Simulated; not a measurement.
**Si2Ru: single points about a listed cell**

Aim: see how energy, forces, stress and gap of Si2Ru answer to moves of single atoms, further strains and shifts, swapped elements, distortions that keep the symmetry, other functionals. Nothing is relaxed unless a step says so.

Program: an electronic-structure code. Level of theory: DFT PBEsol, scalar-relativistic, plane waves, PAW. These are calculated values, not measurements.

## 1. Starting point

Symmetry: Fm-3m, No. 225, cubic system. The conventional cell has a = 5.683 Å, b = 5.683 Å, c = 5.683 Å, α = 90.00°, β = 90.00°, γ = 90.00°. Si (site symmetry -43m) has 4 Ru at 2.46 Å as nearest neighbours. Ru (site symmetry m-3m) is surrounded by 8 Si at 2.46 Å.

Structure file:

```cif
data_structure
_symmetry_space_group_name_H-M 'Fm-3m'
_symmetry_Int_Tables_number 225
_cell_length_a 5.6826
_cell_length_b 5.6826
_cell_length_c 5.6826
_cell_angle_alpha 90.000
_cell_angle_beta 90.000
_cell_angle_gamma 90.000
_cell_volume 183.50
loop_
_atom_site_label
_atom_site_type_symbol
_atom_site_symmetry_multiplicity
_atom_site_Wyckoff_symbol
_atom_site_fract_x
_atom_site_fract_y
_atom_site_fract_z
_atom_site_occupancy
Si1 Si 8 c 0.25000 0.75000 0.75000 1
Ru1 Ru 4 a 0.00000 0.00000 0.00000 1
```

The structure comes from the Materials Project (structure only).

## 2. A distortion that keeps the symmetry

Against the listed cell: strain xx, yy, zz, yz, xz, xy = -2.2, -2.2, -2.2, +0.0, +0.0, +0.0 %.

Contents of input.yaml:

```yaml
crystal:
  lattice:
    - [0.0, 2.7785014026, 2.7785014026]
    - [2.7785014026, 0.0, 2.7785014026]
    - [2.7785014026, 2.7785014026, 0.0]
  atoms:
    - { symbol: Si, position: [0.25, 0.25, 0.25] }
    - { symbol: Si, position: [0.75, 0.75, 0.75] }
    - { symbol: Ru, position: [0.0, 0.0, 0.0] }
basis:
  ecutwfc: 420
kpoints:
  mp_grid: { grid: [12, 12, 12] }
hamiltonian:
  xc: pbesol
scf:
  occupations: { method: gaussian, width: 0.1 }
output:
  forces: true
  stress: true
  eigenvalues: true
```

Run with:

```bash
dft run input.yaml --threads 1 --pin off --max-ram 1331MiB --backend cpu --events-out ev --progress --plain --runs-dir out
```

What it wrote, cut to the lines that bear on the results:

```text
Warning: RAYON_NUM_THREADS=1 ignored (pool sized by the plan → 1); use --threads N
[...]
Pseudopotentials: kind: paw
Pseudopotential: Si, paw, valence charge 4, recommended cutoff 420 eV (normal), Si.paw
Pseudopotential: Ru, paw, valence charge 16, recommended cutoff 420 eV (normal), Ru.paw
Functional definition: PBEsol
[...]
Crystal: 3 atoms, lattice volume = 42.900 Å³
Basis set: ecut = 420 eV, 869 PW (Γ), exchange–correlation on 54×54×54 points (8 copies of the dense FFT grid, shifted against one another)
Bands: 16, of which v1, the nominal top of the filled ones, is band 12 counted from 1 (11 counted from 0)
Symmetry: 48 space group operations
Space group: Fm-3m (ITA 225), of the structure as read, at distance tolerance 3.5e-5 Å
k-points: 72 of 1728
[...]
SCF iter   1: F=—  HF=-7060.354206 eV  |F-HF|=—  |Δ(HF+E_count)|=         —  Δρ=2.86e-3  dr2=1.94e-3  ethr=1.77e-3  ⟨swp⟩=5.0  Hψ=6145  notcnv=0
[...]
SCF iter   8: F=-7060.353418 eV  HF=-7060.353418 eV  |F-HF|=1.07e-10  |Δ(HF+E_count)|=   1.12e-8  Δρ=1.31e-6  dr2=4.74e-10  ethr=4.17e-10  ⟨swp⟩=4.9  Hψ=4313  notcnv=0
[...]
SCF converged after 8 iterations
Free energy (F): -7060.353418 eV
[...]
E sigma→0 (E₀):  -7060.346754 eV
Entropy (-TS):   -0.013329 eV (-4.443 meV/atom)
Fermi energy:    14.092397 eV
[...]
--- Forces (eV/Å), atoms counted from 1 ---
  atom   1  Si    -0.00000000    -0.00000000     0.00000000
  atom   2  Si     0.00000000     0.00000000    -0.00000000
  atom   3  Ru    -0.00000000     0.00000000     0.00000000
[...]
--- Stress (GPa, compression-positive) ---
        7.313922       0.000000       0.000000
       -0.000000       7.313922       0.000000
       -0.000000      -0.000000       7.313922
  P = ⅓ Tr σ = 7.3139 GPa (73.139 kbar)
--- Band table (eV; the first three rows and the last of 72) ---
  k-point 0: bands = ["-58.0819", "-28.2250", "-28.2250", "-28.2250", "1.5461", "8.7547", "8.7547", "8.7547", "11.6459", "11.6459", "13.1125", "18.3791", "18.3791", "18.3791", "18.8776", "18.8776"]
[...]
```

Run time: 6.1 s. Hardware: 1 thread of an x86-64 CPU, shared host; peak memory 0.36 GiB.

## 3. A distortion of lower symmetry

What differs from the listed cell: strain xx, yy, zz, yz, xz, xy = -6.1, +0.3, -6.1, +6.0, +2.1, -6.0 %; atoms moved by 0.06 Å root mean square, at most 0.08 Å.

Contents of input.yaml:

```yaml
crystal:
  lattice:
    - [-0.1110661825, 3.0208353679, 2.8384811189]
    - [2.7274149365, 0.0, 2.7274149365]
    - [2.4975258389, 2.6798800879, 0.2298890975]
  atoms:
    - { symbol: Si, position: [0.2569814072, 0.258999369, 0.2448912308] }
    - { symbol: Si, position: [0.7430185928, 0.760872007, 0.7551087692] }
    - { symbol: Ru, position: [0.0, -0.019871376, 0.0] }
basis:
  ecutwfc: 420
kpoints:
  mp_grid: { grid: [14, 14, 14] }
hamiltonian:
  xc: pbesol
scf:
  occupations: { method: gaussian, width: 0.1 }
output:
  forces: true
  stress: true
  eigenvalues: true
```

Run with:

```bash
dft run input.yaml --threads 1 --pin off --max-ram 1331MiB --backend cpu --events-out ev --progress --plain --runs-dir out
```

What it wrote, cut to the lines that bear on the results:

```text
Warning: RAYON_NUM_THREADS=1 ignored (pool sized by the plan → 1); use --threads N
[...]
Pseudopotentials: kind: paw
Pseudopotential: Si, paw, valence charge 4, recommended cutoff 420 eV (normal), Si.paw
Pseudopotential: Ru, paw, valence charge 16, recommended cutoff 420 eV (normal), Ru.paw
Functional definition: PBEsol
[...]
Crystal: 3 atoms, lattice volume = 40.242 Å³
Basis set: ecut = 420 eV, 781 PW (Γ), exchange–correlation on 60×54×50 points (8 copies of the dense FFT grid, shifted against one another)
Bands: 16, of which v1, the nominal top of the filled ones, is band 12 counted from 1 (11 counted from 0)
Symmetry: 2 space group operations
Space group: C2 (ITA 5), of the structure as read, at distance tolerance 3.4e-5 Å
k-points: 744 of 2744 (time reversal used)
[...]
SCF iter   1: F=—  HF=-7059.309778 eV  |F-HF|=—  |Δ(HF+E_count)|=         —  Δρ=5.64e-3  dr2=6.98e-3  ethr=1.77e-3  ⟨swp⟩=5.1  Hψ=64473  notcnv=0
[...]
SCF iter   7: F=-7059.306130 eV  HF=-7059.306130 eV  |F-HF|=8.28e-10  |Δ(HF+E_count)|=   6.32e-8  Δρ=4.97e-6  dr2=1.17e-8  ethr=4.17e-10  ⟨swp⟩=4.0  Hψ=52470  notcnv=0
[...]
SCF converged after 7 iterations
Free energy (F): -7059.306130 eV
[...]
E sigma→0 (E₀):  -7059.302053 eV
Entropy (-TS):   -0.008154 eV (-2.718 meV/atom)
Fermi energy:    15.360765 eV
[...]
--- Forces (eV/Å), atoms counted from 1 ---
  atom   1  Si    -2.52370323    -1.29500073     1.74356402
  atom   2  Si     1.74356402     1.29500073    -2.52370323
  atom   3  Ru     0.78013618     0.00000000     0.78013618
[...]
--- Stress (GPa, compression-positive) ---
       30.396797      23.105396     -15.838301
       23.105394      28.182168     -23.105394
      -15.838301     -23.105396      30.396797
  P = ⅓ Tr σ = 29.6586 GPa (296.586 kbar)
--- Band table (eV; the first three rows and the last of 744) ---
  k-point 0: bands = ["-56.9850", "-27.3865", "-27.0831", "-27.0763", "2.2482", "9.3097", "9.3441", "9.8441", "12.3966", "12.7797", "14.3612", "18.2603", "19.0315", "19.3464", "20.3423", "20.5076"]
[...]
```

Wall time 81 s (1 thread of an x86-64 CPU, shared host); peak memory 0.78 GiB.

## 4. Another functional, on a distorted cell: r2SCAN

What differs from the listed cell: strain xx, yy, zz, yz, xz, xy = -3.2, -3.2, -3.2, +0.0, +0.0, +0.0 %.

Contents of input.yaml:

```yaml
crystal:
  lattice:
    - [0.0, 2.7500884626, 2.7500884626]
    - [2.7500884626, 0.0, 2.7500884626]
    - [2.7500884626, 2.7500884626, 0.0]
  atoms:
    - { symbol: Si, position: [0.25, 0.25, 0.25] }
    - { symbol: Si, position: [0.75, 0.75, 0.75] }
    - { symbol: Ru, position: [0.0, 0.0, 0.0] }
basis:
  ecutwfc: 500
kpoints:
  mp_grid: { grid: [12, 12, 12] }
hamiltonian:
  xc: r2scan
scf:
  occupations: { method: gaussian, width: 0.1 }
output:
  forces: true
  stress: true
  eigenvalues: true
```

Run with:

```bash
dft run input.yaml --threads 1 --pin off --max-ram 1331MiB --backend cpu --events-out ev --progress --plain --runs-dir out
```

What it wrote, cut to the lines that bear on the results:

```text
Warning: RAYON_NUM_THREADS=1 ignored (pool sized by the plan → 1); use --threads N
[...]
Pseudopotentials: kind: paw
Pseudopotential: Si, paw, valence charge 4, recommended cutoff 500 eV (meta_gga), Si.paw
Pseudopotential: Ru, paw, valence charge 16, recommended cutoff 500 eV (meta_gga), Ru.paw
Functional definition: r2SCAN
[...]
Crystal: 3 atoms, lattice volume = 41.598 Å³
Basis set: ecut = 500 eV, 1067 PW (Γ), exchange–correlation on 120×120×120 points (64 copies of the dense FFT grid, shifted against one another)
Bands: 16, of which v1, the nominal top of the filled ones, is band 12 counted from 1 (11 counted from 0)
Symmetry: 48 space group operations
Space group: Fm-3m (ITA 225), of the structure as read, at distance tolerance 3.5e-5 Å
k-points: 72 of 1728
[...]
SCF iter   1: F=—  HF=-7169.375315 eV  |F-HF|=—  |Δ(HF+E_count)|=         —  Δρ=9.31e-3  dr2=5.01e-2  dr2_τ=4.19e-2  ethr=1.77e-3  ⟨swp⟩=5.7  Hψ=6389  notcnv=0
[...]
SCF iter   6: F=-7169.412299 eV  HF=-7169.412299 eV  |F-HF|=1.09e-8  |Δ(HF+E_count)|=   1.24e-6  Δρ=1.45e-5  dr2=6.38e-8  dr2_τ=1.69e-9  ethr=4.17e-10  ⟨swp⟩=5.5  Hψ=6027  notcnv=0
[...]
SCF converged after 6 iterations
Free energy (F): -7169.412299 eV
[...]
E sigma→0 (E₀):  -7169.406418 eV
Entropy (-TS):   -0.011761 eV (-3.920 meV/atom)
Fermi energy:    14.711453 eV
[...]
--- Forces (eV/Å), atoms counted from 1 ---
  atom   1  Si    -0.00000000     0.00000000    -0.00000000
  atom   2  Si    -0.00000000     0.00000000    -0.00000000
  atom   3  Ru    -0.00000000     0.00000000     0.00000000
[...]
--- Stress (GPa, compression-positive) ---
       15.534120      -0.000000       0.000000
        0.000000      15.534120      -0.000000
       -0.000000      -0.000000      15.534120
  P = ⅓ Tr σ = 15.5341 GPa (155.341 kbar)
--- Band table (eV; the first three rows and the last of 72) ---
  k-point 0: bands = ["-59.7186", "-29.0818", "-29.0818", "-29.0818", "1.2805", "8.8639", "8.8639", "8.8639", "11.9785", "11.9785", "14.2383", "19.3072", "19.3072", "19.3072", "19.9857", "19.9857"]
[...]
```

Wall time 11 s (1 thread of an x86-64 CPU, shared host); peak memory 0.49 GiB.

## 5. A change within a subgroup

The change: strain xx, yy, zz, yz, xz, xy = -2.1, -2.1, -2.1, -4.0, +4.0, -4.0 %; atoms moved by 0.06 Å root mean square, at most 0.07 Å.

Contents of input.yaml:

```yaml
crystal:
  lattice:
    - [0.0, 2.668912693, 2.668912693]
    - [2.896216213, -0.22730352, 2.896216213]
    - [2.668912693, 2.668912693, 0.0]
  atoms:
    - { symbol: Si, position: [0.2574660361, 0.2276018918, 0.2574660361] }
    - { symbol: Si, position: [0.7425339639, 0.7723981082, 0.7425339639] }
    - { symbol: Ru, position: [0.0, 0.0, 0.0] }
basis:
  ecutwfc: 420
kpoints:
  mp_grid: { grid: [12, 12, 12] }
hamiltonian:
  xc: pbesol
scf:
  occupations: { method: gaussian, width: 0.1 }
output:
  forces: true
  stress: true
  eigenvalues: true
  populations: true
```

Run with:

```bash
dft run input.yaml --threads 1 --pin off --max-ram 1331MiB --backend cpu --events-out ev --progress --plain --runs-dir out
```

What it wrote, cut to the lines that bear on the results:

```text
Warning: RAYON_NUM_THREADS=1 ignored (pool sized by the plan → 1); use --threads N
[...]
Pseudopotentials: kind: paw
Pseudopotential: Si, paw, valence charge 4, recommended cutoff 420 eV (normal), Si.paw
Pseudopotential: Ru, paw, valence charge 16, recommended cutoff 420 eV (normal), Ru.paw
Functional definition: PBEsol
[...]
Crystal: 3 atoms, lattice volume = 42.879 Å³
Basis set: ecut = 420 eV, 851 PW (Γ), exchange–correlation on 54×60×54 points (8 copies of the dense FFT grid, shifted against one another)
Bands: 16, of which v1, the nominal top of the filled ones, is band 12 counted from 1 (11 counted from 0)
Symmetry: 12 space group operations
Space group: R-3m (ITA 166), of the structure as read, at distance tolerance 3.5e-5 Å
k-points: 189 of 1728
[...]
SCF iter   1: F=—  HF=-7059.797851 eV  |F-HF|=—  |Δ(HF+E_count)|=         —  Δρ=4.54e-3  dr2=4.46e-3  ethr=1.77e-3  ⟨swp⟩=5.1  Hψ=16278  notcnv=0
[...]
SCF converged after 7 iterations
Free energy (F): -7059.796060 eV
[...]
E sigma→0 (E₀):  -7059.790798 eV
Entropy (-TS):   -0.010524 eV (-3.508 meV/atom)
Fermi energy:    14.055244 eV
[...]
--- Forces (eV/Å), atoms counted from 1 ---
  atom   1  Si     1.17382023    -1.17382023     1.17382023
  atom   2  Si    -1.17382023     1.17382023    -1.17382023
  atom   3  Ru    -0.00000000    -0.00000000     0.00000000
[...]
--- Stress (GPa, compression-positive) ---
       14.539430      10.804067     -10.804067
       10.804067      14.539430      10.804067
      -10.804067      10.804067      14.539430
  P = ⅓ Tr σ = 14.5394 GPa (145.394 kbar)
--- Band table (eV; the first three rows and the last of 189) ---
  k-point 0: bands = ["-58.1092", "-28.3500", "-28.3500", "-28.1172", "1.5028", "8.5930", "8.6062", "8.6062", "11.6407", "11.6407", "12.7511", "17.3024", "18.7047", "18.7047", "18.9131", "19.2553"]
[...]
--- Löwdin populations: 3 sites ---
  site symbol       q [e]
     0     Si      3.7550
     1     Si      3.7550
     2     Ru     16.2398
  spilling = 0.010427 (of n_electrons = 24.000000)
```

Wall time 17 s (1 thread of an x86-64 CPU, shared host); peak memory 0.42 GiB.

Per atom:

| atom | Löwdin electrons |
| --- | --- |
| Si1 | 3.75 |
| Si2 | 3.75 |
| Ru3 | 16.24 |

The Löwdin counts miss 0.25 of the 24 electrons, which the atomic orbitals do not span, so they are no charges.

(Continued in part 2 of 2.)
